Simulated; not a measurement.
# ScAlSbP3: one candidate of a structure search, part 3 of 4

Where does this trial cell of ScAlSbP3 go when cell and atoms are let free?

DFT PBE, scalar-relativistic, plane waves, PAW. Earlier steps stand in the parts before.

### Step 6. Variant: dispersion d4

File input.yaml:

```yaml
crystal:
  lattice:
    - [5.3101725165, 0.0, 0.0]
    - [-2.6550862582, 4.5987442978, 0.0]
    - [0.0, 0.0, 5.2030165686]
  atoms:
    - { symbol: Sc, position: [0.0, 0.0, 0.0], spin: 0.43 }
    - { symbol: Al, position: [0.3333333333, 0.6666666667, 0.0] }
    - { symbol: Sb, position: [0.6666666667, 0.3333333333, 0.0] }
    - { symbol: P, position: [0.0540282093, 0.5270141047, 0.5] }
    - { symbol: P, position: [0.4729858953, 0.5270141047, 0.5] }
    - { symbol: P, position: [0.4729858953, 0.9459717907, 0.5] }
basis:
  ecutwfc: 420
kpoints:
  mp_grid: { grid: [6, 6, 10] }
hamiltonian:
  xc: pbe
  dispersion: d4
scf:
  occupations: { method: gaussian, width: 0.1 }
output:
  forces: true
  eigenvalues: true
  stress: true
magnetization:
  spin_polarized: true
```

The run is started by

```sh
> dft run input.yaml --threads 1 --pin off --max-ram 2560MiB --backend cpu --events-out ev --progress --plain --runs-dir out
```

Log (excerpt; [...] marks lines left out):

```text
Warning: RAYON_NUM_THREADS=1 ignored (pool sized by the plan → 1); use --threads N
[...]
Pseudopotentials: kind: paw
Pseudopotential: Sc, paw, valence charge 11, recommended cutoff 420 eV (normal), Sc.paw
Pseudopotential: Al, paw, valence charge 3, recommended cutoff 420 eV (normal), Al.paw
Pseudopotential: Sb, paw, valence charge 15, recommended cutoff 420 eV (normal), Sb.paw
Pseudopotential: P, paw, valence charge 5, recommended cutoff 420 eV (normal), P.paw
Functional definition: PBE
[...]
Crystal: 6 atoms, lattice volume = 127.058 Å³
[...]
WARN: the starting moments were not kept: the SCF closed with an absolute magnetisation of 1.7e-5 μB, where they sum to 0.43 μB in size (1 site). That is at most 0.1 of that sum. Measured as dr2_m measures the in/out step, that magnetisation stands 2.3e-11 eV from none, at or under the [...]
Fermi energy:    8.968311 eV
[...]
--- Forces (eV/Å), atoms counted from 1 ---
  atom   1  Sc     0.00000000    -0.00000000     0.00000000
  atom   2  Al    -0.00000000     0.00000000     0.00000000
  atom   3  Sb     0.00000000    -0.00000000     0.00000000
  atom   4  P      0.00250017     0.00144347     0.00000000
  atom   5  P     -0.00250017     0.00144347     0.00000000
  atom   6  P     -0.00000000    -0.00288695     0.00000000
[...]
--- Stress (GPa, compression-positive) ---
       -2.739719       0.000000       0.000000
        0.000000      -2.739719       0.000000
        0.000000       0.000000      -2.636476
  P = ⅓ Tr σ = -2.7053 GPa (-27.053 kbar)
--- Band table (eV; the first three rows and the last of 84) ---
[...]
```

It took 20 s on 1 thread of Intel Xeon 6975P-C (Granite Rapids), shared host; peak memory 0.57 GiB.

```tsv
run	ending	energy change	pressure (GPa)	gap (eV)	force (eV/Å)	cycles	time
step 5	converged	0	0.0	0.00	0.00	-	8 min
variant	converged	-378.6 meV/atom (offset of the dispersion model)	-2.7	0.00	0.00	11	20 s
```

Changing the dispersion term moves the energy by -378.6 meV/atom, and the pressure goes from 0.0 to -2.7 GPa. The dispersion term adds attraction between atoms and pulls the pressure down.

### Step 7. Relaxing again on a mesh for the new cell

File input.yaml:

```yaml
crystal:
  lattice:
    - [5.3101725165, 0.0, 0.0]
    - [-2.6550862582, 4.5987442978, 0.0]
    - [0.0, 0.0, 5.2030165686]
  atoms:
    - { symbol: Sc, position: [0.0, 0.0, 0.0] }
    - { symbol: Al, position: [0.3333333333, 0.6666666667, 0.0] }
    - { symbol: Sb, position: [0.6666666667, 0.3333333333, 0.0] }
    - { symbol: P, position: [0.0540282093, 0.5270141047, 0.5] }
    - { symbol: P, position: [0.4729858953, 0.5270141047, 0.5] }
    - { symbol: P, position: [0.4729858953, 0.9459717907, 0.5] }
basis:
  ecutwfc: 420
kpoints:
  mp_grid: { grid: [12, 12, 8] }
hamiltonian:
  xc: pbe
scf:
  occupations: { method: gaussian, width: 0.1 }
output:
  forces: true
  stress: true
  eigenvalues: true
relax:
  adjacent_minimum: "off"
  f_tol: 0.01
  max_steps: 80
  cell: { stress_tol: 0.05 }
```

The run is started by

```sh
> dft run input.yaml --threads 1 --pin off --max-ram 2560MiB --backend cpu --events-out ev --progress --plain --runs-dir out
```

Log:

```text
Warning: RAYON_NUM_THREADS=1 ignored (pool sized by the plan → 1); use --threads N
[... 11 set-up lines as earlier in the session ...]
Crystal: 6 atoms, lattice volume = 127.058 Å³
Basis set: ecut = 420 eV, 2495 PW (Γ), exchange–correlation on 72×72×72 points (8 copies of the dense FFT grid, shifted against one another)
Bands: 28, of which v1, the nominal top of the filled ones, is band 22 counted from 1 (21 counted from 0)
[... 2 set-up lines as earlier in the session ...]
k-points: 95 of 1152 (time reversal used)
[... 12 set-up lines as earlier in the session ...]
SCF iter   1: F=—  HF=-11423.510776 eV  |F-HF|=—  |Δ(HF+E_count)|=         —  Δρ=5.21e-3  dr2=7.36e-2  ethr=1.77e-3  ⟨swp⟩=7.2  Hψ=13701  notcnv=0
preconditioner: auto → Kerker (q_TF=auto, 2.286 Å⁻¹)  [metal: Δε(μ)=0.029 eV  Ē_g=6.601 eV  σ=0.100 eV  W_gap=0.16  n_scr=20 (ndim 8)  ℏωp=16.8 eV  f_vac=0.000  D(μ)=2.68/eV (n_scr^D=20)]
SCF iter   2: F=—  HF=-11423.501519 eV  |F-HF|=—  |Δ(HF+E_count)|=   9.26e-3  Δρ=3.05e-3  dr2=2.62e-2  ethr=1.67e-4  ⟨swp⟩=1.9  Hψ=3740  notcnv=0  defer=2
SCF iter   3: F=—  HF=-11423.497647 eV  |F-HF|=—  |Δ(HF+E_count)|=   3.87e-3  Δρ=6.01e-4  dr2=1.20e-3  ethr=5.96e-5  ⟨swp⟩=2.0  Hψ=3455  notcnv=0  defer=2
SCF iter   4: F=—  HF=-11423.497749 eV  |F-HF|=—  |Δ(HF+E_count)|=   1.02e-4  Δρ=2.57e-4  dr2=2.16e-4  ethr=2.73e-6  ⟨swp⟩=2.4  Hψ=4200  notcnv=0  defer=2
SCF iter   5: F=—  HF=-11423.497825 eV  |F-HF|=—  |Δ(HF+E_count)|=   7.58e-5  Δρ=1.05e-4  dr2=4.08e-5  ethr=4.90e-7  ⟨swp⟩=2.1  Hψ=3720  notcnv=0  defer=2
SCF iter   6: F=—  HF=-11423.497813 eV  |F-HF|=—  |Δ(HF+E_count)|=   1.22e-5  Δρ=4.22e-5  dr2=3.93e-6  ethr=9.28e-8  ⟨swp⟩=2.4  Hψ=4242  notcnv=0  defer=6
SCF iter   7: F=—  HF=-11423.497814 eV  |F-HF|=—  |Δ(HF+E_count)|=   1.19e-6  Δρ=1.02e-5  dr2=1.97e-7  ethr=8.94e-9  ⟨swp⟩=2.7  Hψ=5085  notcnv=0  defer=8
SCF iter   8: F=-11423.497814 eV  HF=-11423.497814 eV  |F-HF|=1.13e-9  |Δ(HF+E_count)|=   6.72e-8  Δρ=2.26e-6  dr2=9.57e-9  ethr=2.27e-10  ⟨swp⟩=10.0  Hψ=11920  notcnv=0
SCF 1 converged in 8 iterations: F = -11423.497814 eV  dr2 = 9.57e-9
relax step   1: F+E_penalty+E_count = -11423.49781405 eV  Δ(F+E_penalty+E_count) = +0.000e0 eV  max|allowed force component| = 4.273e-2 eV/Å  Δτ_max = 0.0000 Å  P = +0.008 GPa  Ω = 127.058 Å³  (8 SCF iters, dr2 threshold 1.00e-7 eV, accepted)
Crystal: 6 atoms, lattice volume = 127.278 Å³
[... 2 set-up lines as earlier in the session ...]
iter 1 solved again at ethr=4.06e-7 eV; its pass at ethr=3.10e-3 eV (dr2=1.79e-4 eV) is discarded
SCF iter   1: F=—  HF=-11423.498558 eV  |F-HF|=—  |Δ(HF+E_count)|=         —  Δρ=2.63e-4  dr2=1.85e-4  ethr=4.06e-7  ⟨swp⟩=3.0  Hψ=15716  notcnv=0
preconditioner: auto → Kerker (q_TF=auto, 2.286 Å⁻¹)  [metal: Δε(μ)=0.040 eV  Ē_g=6.631 eV  σ=0.100 eV  W_gap=0.22  n_scr=20 (ndim 8)  ℏωp=16.8 eV  f_vac=0.002  D(μ)=2.72/eV (n_scr^D=20)]
SCF iter   2: F=—  HF=-11423.498509 eV  |F-HF|=—  |Δ(HF+E_count)|=   4.86e-5  Δρ=1.54e-4  dr2=6.56e-5  ethr=4.06e-7  ⟨swp⟩=1.2  Hψ=2679  notcnv=0
SCF iter   3: F=—  HF=-11423.498496 eV  |F-HF|=—  |Δ(HF+E_count)|=   1.34e-5  Δρ=2.07e-5  dr2=6.10e-7  ethr=1.49e-7  ⟨swp⟩=2.1  Hψ=3510  notcnv=0
iter 4 did not close the SCF: its close was put off for the readings that it lacked (scf_convergence_deferred on its scf_iter line)
SCF iter   4: F=-11423.498496 eV  HF=-11423.498496 eV  |F-HF|=2.85e-8  |Δ(HF+E_count)|=   2.25e-8  Δρ=5.64e-6  dr2=8.20e-8  ethr=1.39e-9  ⟨swp⟩=2.7  Hψ=4136  notcnv=0
iter 5 did not close the SCF: its close was put off for the readings that it lacked (scf_convergence_deferred on its scf_iter line)
SCF iter   5: F=-11423.498496 eV  HF=-11423.498496 eV  |F-HF|=6.11e-10  |Δ(HF+E_count)|=  5.49e-10  Δρ=1.81e-6  dr2=7.96e-9  ethr=1.86e-10  ⟨swp⟩=2.1  Hψ=3497  notcnv=0
SCF iter   6: F=-11423.498496 eV  HF=-11423.498496 eV  |F-HF|=1.24e-10  |Δ(HF+E_count)|=   2.38e-9  Δρ=6.79e-7  dr2=1.67e-9  ethr=1.81e-11  ⟨swp⟩=3.3  Hψ=10742  notcnv=0
SCF 2 converged in 6 iterations: F = -11423.498496 eV  dr2 = 1.67e-9
relax step   2: F+E_penalty+E_count = -11423.49849609 eV  Δ(F+E_penalty+E_count) = -6.820e-4 eV  max|allowed force component| = 4.095e-2 eV/Å  Δτ_max = 0.0001 Å  P = -0.019 GPa  Ω = 127.278 Å³  energy of the carried Pulay correction = -4.149e-5 eV  (6 SCF iters, dr2 threshold 2.29e-7 eV, accepted)
Crystal: 6 atoms, lattice volume = 127.574 Å³
Basis set: ecut = 420 eV, 2519 PW (Γ), exchange–correlation on 72×72×72 points (8 copies of the dense FFT grid, shifted against one another)
iter 1 solved again at ethr=1.19e-6 eV; its pass at ethr=3.10e-3 eV (dr2=5.24e-4 eV) is discarded
SCF iter   1: F=—  HF=-11423.498934 eV  |F-HF|=—  |Δ(HF+E_count)|=         —  Δρ=4.60e-4  dr2=5.91e-4  ethr=1.19e-6  ⟨swp⟩=3.0  Hψ=15463  notcnv=0
preconditioner: auto → Kerker (q_TF=auto, 2.285 Å⁻¹)  [metal: Δε(μ)=0.008 eV  Ē_g=6.634 eV  σ=0.100 eV  W_gap=0.05  n_scr=20 (ndim 8)  ℏωp=16.8 eV  f_vac=0.003  D(μ)=2.75/eV (n_scr^D=20)]
SCF iter   2: F=—  HF=-11423.498859 eV  |F-HF|=—  |Δ(HF+E_count)|=   7.54e-5  Δρ=2.61e-4  dr2=1.91e-4  ethr=1.19e-6  ⟨swp⟩=1.2  Hψ=2678  notcnv=0
SCF iter   3: F=—  HF=-11423.498818 eV  |F-HF|=—  |Δ(HF+E_count)|=   4.09e-5  Δρ=3.26e-5  dr2=2.55e-6  ethr=4.35e-7  ⟨swp⟩=2.2  Hψ=3481  notcnv=0
SCF iter   4: F=—  HF=-11423.498799 eV  |F-HF|=—  |Δ(HF+E_count)|=   1.89e-5  Δρ=1.13e-5  dr2=4.14e-7  ethr=5.80e-9  ⟨swp⟩=2.1  Hψ=3872  notcnv=0
iter 5 did not close the SCF: its close was put off for the readings that it lacked (scf_convergence_deferred on its scf_iter line)
SCF iter   5: F=-11423.498799 eV  HF=-11423.498799 eV  |F-HF|=1.79e-8  |Δ(HF+E_count)|=   7.66e-8  Δρ=4.40e-6  dr2=6.92e-8  ethr=9.40e-10  ⟨swp⟩=2.4  Hψ=4108  notcnv=0
SCF iter   6: F=-11423.498799 eV  HF=-11423.498799 eV  |F-HF|=2.48e-9  |Δ(HF+E_count)|=   3.46e-8  Δρ=1.76e-6  dr2=9.60e-9  ethr=1.57e-10  ⟨swp⟩=4.9  Hψ=12249  notcnv=0
SCF 3 converged in 6 iterations: F = -11423.498799 eV  dr2 = 9.60e-9
relax step   3: F+E_penalty+E_count = -11423.49879897 eV  Δ(F+E_penalty+E_count) = -3.029e-4 eV  max|allowed force component| = 2.948e-2 eV/Å  Δτ_max = 0.0029 Å  P = +0.052 GPa  Ω = 127.574 Å³  energy of the carried Pulay correction = -9.714e-5 eV  (6 SCF iters, dr2 threshold 1.05e-7 eV, accepted)
Crystal: 6 atoms, lattice volume = 127.636 Å³
iter 1 solved again at ethr=4.69e-8 eV; its pass at ethr=3.10e-3 eV (dr2=2.06e-5 eV) is discarded
SCF iter   1: F=—  HF=-11423.498872 eV  |F-HF|=—  |Δ(HF+E_count)|=         —  Δρ=8.70e-5  dr2=2.32e-5  ethr=4.69e-8  ⟨swp⟩=3.0  Hψ=15412  notcnv=0
preconditioner: auto → Kerker (q_TF=auto, 2.285 Å⁻¹)  [metal: Δε(μ)=0.005 eV  Ē_g=6.624 eV  σ=0.100 eV  W_gap=0.03  n_scr=20 (ndim 8)  ℏωp=16.8 eV  f_vac=0.003  D(μ)=2.76/eV (n_scr^D=20)]
SCF iter   2: F=—  HF=-11423.498845 eV  |F-HF|=—  |Δ(HF+E_count)|=   2.71e-5  Δρ=4.80e-5  dr2=7.38e-6  ethr=4.69e-8  ⟨swp⟩=2.2  Hψ=3615  notcnv=0
SCF iter   3: F=—  HF=-11423.498843 eV  |F-HF|=—  |Δ(HF+E_count)|=   2.07e-6  Δρ=9.29e-6  dr2=2.89e-7  ethr=1.68e-8  ⟨swp⟩=2.0  Hψ=3884  notcnv=0
iter 4 did not close the SCF: its close was put off for the readings that it lacked (scf_convergence_deferred on its scf_iter line)
SCF iter   4: F=-11423.498843 eV  HF=-11423.498843 eV  |F-HF|=8.37e-10  |Δ(HF+E_count)|=   1.63e-8  Δρ=3.49e-6  dr2=5.16e-8  ethr=6.56e-10  ⟨swp⟩=2.3  Hψ=3502  notcnv=0
iter 5 did not close the SCF: its close was put off for the readings that it lacked (scf_convergence_deferred on its scf_iter line)
SCF iter   5: F=-11423.498843 eV  HF=-11423.498843 eV  |F-HF|=1.80e-9  |Δ(HF+E_count)|=   1.10e-8  Δρ=1.33e-6  dr2=5.35e-9  ethr=1.17e-10  ⟨swp⟩=2.0  Hψ=3649  notcnv=0
SCF iter   6: F=-11423.498843 eV  HF=-11423.498843 eV  |F-HF|=1.24e-10  |Δ(HF+E_count)|=   3.31e-9  Δρ=4.02e-7  dr2=4.69e-10  ethr=1.22e-11  ⟨swp⟩=4.2  Hψ=10838  notcnv=0
SCF 4 converged in 6 iterations: F = -11423.498843 eV  dr2 = 4.69e-10
relax step   4: F+E_penalty+E_count = -11423.49884303 eV  Δ(F+E_penalty+E_count) = -4.406e-5 eV  max|allowed force component| = 4.490e-3 eV/Å  Δτ_max = 0.0014 Å  P = -0.019 GPa  Ω = 127.636 Å³  energy of the carried Pulay correction = -1.088e-4 eV  (6 SCF iters, dr2 threshold 5.43e-8 eV, accepted)
[... 1 set-up line as earlier in the session ...]
iter 1 solved again at ethr=4.60e-7 eV; its pass at ethr=3.10e-3 eV (dr2=2.02e-4 eV) is discarded
SCF iter   1: F=—  HF=-11423.498986 eV  |F-HF|=—  |Δ(HF+E_count)|=         —  Δρ=1.04e-5  dr2=2.18e-8  ethr=4.60e-7  ⟨swp⟩=4.1  Hψ=21396  notcnv=0
eigensolver tolerance schedule: the retry pair's looser diagonalisation over-reported the residual by 9288.55 of it (diagonalisation noise at an unbounded share of the residual, at the tolerance the schedule requests for it); recorded, not acted on — ethr = c·dr2/N_el stays at c = 1.0e-1
preconditioner: auto → Kerker (q_TF=auto, 2.285 Å⁻¹)  [metal: Δε(μ)=0.006 eV  Ē_g=6.624 eV  σ=0.100 eV  W_gap=0.03  n_scr=20 (ndim 8)  ℏωp=16.8 eV  f_vac=0.003  D(μ)=2.76/eV (n_scr^D=20)]
SCF iter   2: F=—  HF=-11423.498967 eV  |F-HF|=—  |Δ(HF+E_count)|=   1.91e-5  Δρ=5.31e-6  dr2=5.47e-9  ethr=4.95e-11  ⟨swp⟩=4.3  Hψ=6937  notcnv=0
SCF iter   3: F=—  HF=-11423.498967 eV  |F-HF|=—  |Δ(HF+E_count)|=   7.51e-8  Δρ=2.52e-6  dr2=1.43e-9  ethr=1.24e-11  ⟨swp⟩=2.7  Hψ=4700  notcnv=0
iter 4 did not close the SCF: its close was put off for the readings that it lacked (scf_convergence_deferred on its scf_iter line)
SCF iter   4: F=-11423.498967 eV  HF=-11423.498967 eV  |F-HF|=2.18e-11  |Δ(HF+E_count)|=   1.99e-8  Δρ=1.34e-7  dr2=3.15e-11  ethr=3.25e-12  ⟨swp⟩=2.0  Hψ=4711  notcnv=0
iter 5 did not close the SCF: its close was put off for the readings that it lacked (scf_convergence_deferred on its scf_iter line)
SCF iter   5: F=-11423.498967 eV  HF=-11423.498967 eV  |F-HF|=5.46e-12  |Δ(HF+E_count)|=  2.36e-11  Δρ=6.01e-8  dr2=1.04e-11  ethr=1.00e-12  ⟨swp⟩=1.4  Hψ=2725  notcnv=0
iter 6 did not close the SCF: its close was put off for the readings that it lacked (scf_convergence_deferred on its scf_iter line)
SCF iter   6: F=-11423.498967 eV  HF=-11423.498967 eV  |F-HF|=3.64e-12  |Δ(HF+E_count)|=  9.09e-12  Δρ=1.98e-8  dr2=1.39e-12  ethr=1.00e-12  ⟨swp⟩=1.7  Hψ=2857  notcnv=0
iter 7 did not close the SCF: its close was put off for the readings that it lacked (scf_convergence_deferred on its scf_iter line)
SCF iter   7: F=-11423.498967 eV  HF=-11423.498967 eV  |F-HF|=1.82e-12  |Δ(HF+E_count)|=  3.64e-12  Δρ=8.57e-9  dr2=2.26e-13  ethr=1.00e-12  ⟨swp⟩=1.7  Hψ=2830  notcnv=0
SCF iter   8: F=-11423.498967 eV  HF=-11423.498967 eV  |F-HF|=3.64e-12  |Δ(HF+E_count)|=  3.64e-12  Δρ=4.20e-9  dr2=3.50e-14  ethr=1.00e-12  ⟨swp⟩=4.2  Hψ=8719  notcnv=0
SCF 5 converged in 8 iterations: F = -11423.498967 eV  dr2 = 3.50e-14
relax step   5: F+E_penalty+E_count = -11423.49896704 eV  Δ(F+E_penalty+E_count) = -1.240e-4 eV  max|allowed force component| = 4.494e-3 eV/Å  Δτ_max = 0.0000 Å  P = -0.018 GPa  Ω = 127.636 Å³  stress off target by 2.14e-2 GPa  SCF on the basis re-selected at this cell (its energy is not comparable with the rows above)  (8 SCF iters)
basis re-selected at this cell: Δ(F+E_penalty+E_count) = -1.240e-4 eV, ΔP = +0.001 GPa vs the last step (what re-selecting the basis moved, of the pressure what is left beyond the Pulay correction that the steps carried, after the strain that the cell walked since its last selection, with what the two solves' SCF thresholds leave and, on support functions, any second-order correction that the steps lacked; it is no measure of the basis error at this ecutwfc). This SCF's stress stands 2.14e-2 GPa from its target on what of the cell is left free (relax.cell.stress_tol is 5.00e-2 GPa) and its largest allowed force component is 4.49e-3 eV/Å (relax.f_tol is 1.00e-2 eV/Å): within both
SCF converged after 8 iterations
Free energy (F): -11423.498967 eV
Harris-Foulkes:  -11423.498967 eV  (|F-HF|=3.64e-12)
Internal energy: -11423.485148 eV  (E = F + TS)
E sigma→0 (E₀):  -11423.492057 eV
Entropy (-TS):   -0.013819 eV (-2.303 meV/atom)
Fermi energy:    8.943051 eV
--- Per-component energies (eV) ---
  E_band       = -317.418431
  E_kinetic    = 697.309020
  E_local      = -2995.355330  (includes V_loc(G=0)·N_el)
  E_nonlocal   = 558.675459
  E_hartree    = 1246.824508
  E_xc         = -465.201225
  E_vxc        = -434.439817  (∫ρ·V_xc dr)
  E_paw        = -7706.329747  (= ΣΔE_a)
  E_vpaw       = -637.256796  (= ΣTr[D̂ρ^β])
  E_aug_tail   = 0.000017  (compensation charges beyond the density's cutoff)
  E_ewald      = -2759.407849
  E_smearing   = -0.013819  (= −TS)
  E_closure    = 0.000000  (closes the sum)
  Σ components = -11423.498967   (vs F -11423.498967, Δ=0.00e0)
--- Forces (eV/Å), atoms counted from 1 ---
  atom   1  Sc     0.00000000    -0.00000000     0.00000000
  atom   2  Al    -0.00000000     0.00000000     0.00000000
  atom   3  Sb     0.00000000    -0.00000000     0.00000000
  atom   4  P      0.00389186     0.00224697     0.00000000
  atom   5  P     -0.00389186     0.00224697     0.00000000
  atom   6  P     -0.00000000    -0.00449393     0.00000000
  max |Σ_I F_I| component: 5.00e-16 eV/Å
--- Stress (GPa, compression-positive) ---
       -0.021386       0.000000      -0.000000
        0.000000      -0.021386       0.000000
       -0.000000       0.000000      -0.010845
  P = ⅓ Tr σ = -0.0179 GPa (-0.179 kbar)
--- Band table (eV; the first three rows and the last of 95) ---
  k-point 0: bands = ["-41.5158", "-20.3973", "-20.1841", "-20.1340", "-20.1340", "-20.1169", "-20.1169", "-19.9132", "-19.9132", "-5.9816", "-1.0402", "0.1191", "0.1191", "2.5752", "2.8682", "4.4342", "4.4342", "6.2768", "6.7537", "6.7537", "7.9012", "7.9012", "8.3048", "9.1844", "9.5267", "9.5267", "10.2850", "10.2850"]
  k-point 1: bands = ["-41.5157", "-20.3974", "-20.1840", "-20.1340", "-20.1340", "-20.1169", "-20.1169", "-19.9132", "-19.9132", "-5.9596", "-1.1228", "0.1401", "0.1401", "2.1403", "3.4571", "4.4547", "4.4547", "6.0889", "6.3044", "6.3044", "8.3567", "8.3567", "8.6479", "9.3944", "9.5220", "9.5220", "10.2733", "10.2733"]
  k-point 2: bands = ["-41.5157", "-20.3976", "-20.1838", "-20.1341", "-20.1341", "-20.1169", "-20.1169", "-19.9131", "-19.9131", "-5.9044", "-1.3274", "0.1926", "0.1926", "1.8637", "3.8774", "4.5150", "4.5150", "5.6665", "5.6665", "6.2116", "8.7552", "8.7552", "9.1692", "9.7636", "9.7636", "9.9407", "10.2499", "10.2499"]
  k-point 94: bands = ["-41.5157", "-20.4001", "-20.2065", "-20.1343", "-20.1318", "-20.0795", "-20.0211", "-19.9884", "-19.9530", "-5.4797", "-1.6319", "-0.8409", "-0.3449", "1.4291", "3.9525", "4.8212", "5.1526", "6.2260", "7.7204", "7.8236", "8.6868", "9.0402", "9.3611", "9.5347", "9.9049", "10.2454", "10.3503", "10.4941"]
--- Relaxed structure (4 steps of the walk, 4 accepted, 1 SCFs on fresh bases) ---
  F+E_penalty+E_count = -11423.49896704 eV   max|allowed force component| = 4.494e-3 eV/Å   (the final SCF, on the basis selected at the relaxed cell)
  cell:  # Å, volume = 127.6361 Å³
    - [5.301753563768734, -2.882173195563458e-11, 0.0]
    - [-2.6508767818594063, 4.591453270842816, 0.0]
    - [0.0, 0.0, 5.243288278350427]
  atoms:
    - { symbol: Sc, position: [3.86079025377721e-18, -2.1596019772954887e-17, 0.0] }
    - { symbol: Al, position: [0.33333333333333337, 0.6666666666666667, 0.0] }
    - { symbol: Sb, position: [0.6666666666666667, 0.33333333333333337, 0.0] }
    - { symbol: P, position: [0.05434034732349788, 0.5271701736617489, 0.5] }
    - { symbol: P, position: [0.4728298263382511, 0.5271701736617491, 0.5] }
    - { symbol: P, position: [0.472829826338251, 0.9456596526765021, 0.5] }
```

Run time: 84 s. Hardware: 1 thread of Intel Xeon 6975P-C (Granite Rapids), shared host; peak memory 0.61 GiB.

The steps of the relaxation:

```csv
step,E - E(step 1) (eV/cell),largest force component (eV/Å),pressure (GPa),volume (Å³)
1,0.0000,0.0427,0.01,127.06
2,-0.0007,0.0410,-0.02,127.28
3,-0.0010,0.0295,0.05,127.57
4,-0.0010,0.0045,-0.02,127.64
5,-0.0012,0.0045,-0.02,127.64
```

Step 1 is the start. Step 5 repeats the geometry before it on a plane-wave basis chosen anew for that cell, so its energy need not be comparable with the rows above.

|  | before | after | change |
| --- | --- | --- | --- |
| a (Å) | 5.310 | 5.302 | -0.2 % |
| b (Å) | 5.310 | 5.302 | -0.2 % |
| c (Å) | 5.203 | 5.243 | +0.8 % |
| volume (Å³/atom) | 21.18 | 21.27 | +0.5 % |
| shortest distance (Å) | 2.225 | 2.219 | -0.3 % |
| space group (0.01 Å) | P-6m2 | P-6m2 | same |

Forces and stress were held to the start's 12 operations: a distortion of lower symmetry was not tested.

### Step 8. A further run, with the input changed

File input.yaml:

```yaml
crystal:
  lattice:
    - [5.3017535638, 0.0, 0.0]
    - [-2.6508767819, 4.5914532708, 0.0]
    - [0.0, 0.0, 5.2432882784]
  atoms:
    - { symbol: Sc, position: [0.0, 0.0, 0.0] }
    - { symbol: Al, position: [0.3333333333, 0.6666666667, 0.0] }
    - { symbol: Sb, position: [0.6666666667, 0.3333333333, 0.0] }
    - { symbol: P, position: [0.0543403473, 0.5271701737, 0.5] }
    - { symbol: P, position: [0.4728298263, 0.5271701737, 0.5] }
    - { symbol: P, position: [0.4728298263, 0.9456596527, 0.5] }
basis:
  ecutwfc: 420
kpoints:
  mp_grid: { grid: [1, 1, 1] }
hamiltonian:
  xc: pbe
scf:
  occupations: { method: gaussian, width: 0.1 }
  max_iter: 80
output:
  forces: true
  eigenvalues: true
  stress: true
```

The run is started by

```sh
> dft run input.yaml --threads 1 --pin off --max-ram 2560MiB --backend cpu --events-out ev --progress --plain --runs-dir out
```

Log (excerpt; [...] marks lines left out):

```text
Warning: RAYON_NUM_THREADS=1 ignored (pool sized by the plan → 1); use --threads N
[...]
[... 5 set-up lines as earlier in the session ...]
[...]
  atom   2  Al     0.00000000     0.00000000     0.00000000
  atom   3  Sb     0.00000000     0.00000000     0.00000000
  atom   4  P     -2.32659863    -1.34326234     0.00000000
  atom   5  P      2.32659863    -1.34326234     0.00000000
  atom   6  P      0.00000000     2.68652469     0.00000000
[...]
--- Stress (GPa, compression-positive) ---
        0.763938      -0.000000       0.000000
        0.000000       0.763938       0.000000
        0.000000       0.000000       5.342165
  P = ⅓ Tr σ = 2.2900 GPa (22.900 kbar)
--- Band table (eV) ---
[... band rows left out ...]
```

It took 0.68 s on 1 thread of Intel Xeon 6975P-C (Granite Rapids), shared host; peak memory 0.35 GiB.

### Step 9. Can this result be trusted?

The program finished normally. It gives a largest force of 2.7 eV/Å, far from the sound run.

The suspect setting: kpoints.mp_grid.grid is [1, 1, 1]. One k-point can't sample the Brillouin zone of so small a cell.

The way back: set kpoints.mp_grid.grid to [12, 12, 8].

```tsv
run	ending	energy change	pressure (GPa)	gap (eV)	force (eV/Å)	cycles	time
step 7	converged	0	0.0	0.00	0.00	-	84 s
altered	converged	-107.3 meV/atom	2.3	0.16	2.69	10	0.68 s
```

Changing the k-point mesh moves the energy by -107.3 meV/atom, and the pressure goes from 0.0 to 2.3 GPa, a gap of 0.16 eV opens on the mesh and the largest force goes from 0.00 to 2.69 eV/Å. The energy is not variational in the mesh, so the sign tells nothing. A gap read on a mesh depends on which points the mesh holds, and a coarse mesh shifts the density too.

[end of part 3 of 4]
